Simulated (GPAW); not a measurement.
Here is a GPAW 26.7.0 calculation.

run.py

```python
from ase import Atoms
from ase.dft.bandgap import bandgap
from ase.io import write
from ase.units import GPa
from gpaw import GPAW, PW, setup_paths

setup_paths.insert(0, '.')

atoms = Atoms(['Zr', 'Zr', 'Ge', 'Ge', 'Ge', 'Ge', 'Cu', 'Cu'],
              cell=[[3.78755731, 0.0, 0.0],
                    [0.0, 3.78755731, 0.0],
                    [0.0, 0.0, 9.18288022]],
              scaled_positions=[[0.5, 0.0, 0.23713756],
                                [0.0, 0.5, 0.76286244],
                                [0.5, 0.0, 0.67043247],
                                [0.0, 0.5, 0.32956753],
                                [0.0, 0.0, 0.0],
                                [0.5, 0.5, 0.0],
                                [0.0, 0.0, 0.5],
                                [0.5, 0.5, 0.5]],
              pbc=True)

calc = GPAW(mode=PW(600),
            xc='PBEsol',
            kpts={'size': (5, 5, 2), 'gamma': True},
            occupations={'name': 'fermi-dirac', 'width': 0.05},
            setups={'Cu': ':d,3.0'},
            nbands=57,
            convergence={'density': 1e-05, 'energy': 1e-05},
            maxiter=150,
            txt='gpaw.txt')
atoms.calc = calc
energy = atoms.get_potential_energy()
forces = atoms.get_forces()
stress = atoms.get_stress()
calc.write('gs.gpw')
write('result.traj', atoms)
print(f'Energy: {energy:.6f} eV')
print('Forces (eV/A):')
print(forces.round(4))
print('Stress (GPa):', (stress / GPa).round(3))
print('Fermi level:', round(calc.get_fermi_level(), 4), 'eV')
print(f'Gap: {bandgap(calc)[0]:.4f} eV, direct: {bandgap(calc, direct=True)[0]:.4f} eV')

path = atoms.cell.bandpath('GXMGZRAZ,XR,MA', npoints=60, eps=1e-4)
bs_calc = calc.fixed_density(kpts=path, symmetry='off', nbands=85,
                             convergence={'bands': 'CBM+6.0', 'eigenstates': 1e-6}, txt='bands.txt')
bs = bs_calc.band_structure()
bs.write('bs.json')
print(f'Gap on the path: {bandgap(bs_calc)[0]:.4f} eV')
```

Potentials or basis: PAW data sets generated in the run's folder for this functional, pw.

Command:

```bash
$ gpaw-setup -f PBEsol Cu Ge Zr
$ OMP_NUM_THREADS=1 python run.py
```

Question: What does it give for the largest force?

Answer: 0.162 eV/Å.

Question: What does it give for the pressure?

Answer: -2.5 GPa.

Question: Estimate the band gap along the path.

Answer: None (metal or under the smearing width).

Forces in eV/Å, atoms in the order of the input:
```
Zr   0.000  0.000  0.108
Zr   0.000  0.000 -0.108
Ge   0.000  0.000  0.162
Ge   0.000  0.000 -0.162
Ge   0.000  0.000  0.000
Ge   0.000  0.000  0.000
Cu   0.000  0.000  0.000
Cu   0.000  0.000  0.000
```

Caveat: with these Cu and Au data sets, volumes or pressures lay over 1.5 % or 2 GPa off other programs in two to four cells of ten; U without spin polarisation on a metal has little footing; the U is typed as a test and isn't derived for this compound.

The PBEsol+U band structure behind this (8 atoms in its input) took 6.6 min of wall time on one thread of Arm Neoverse V1. The host was shared with other jobs.
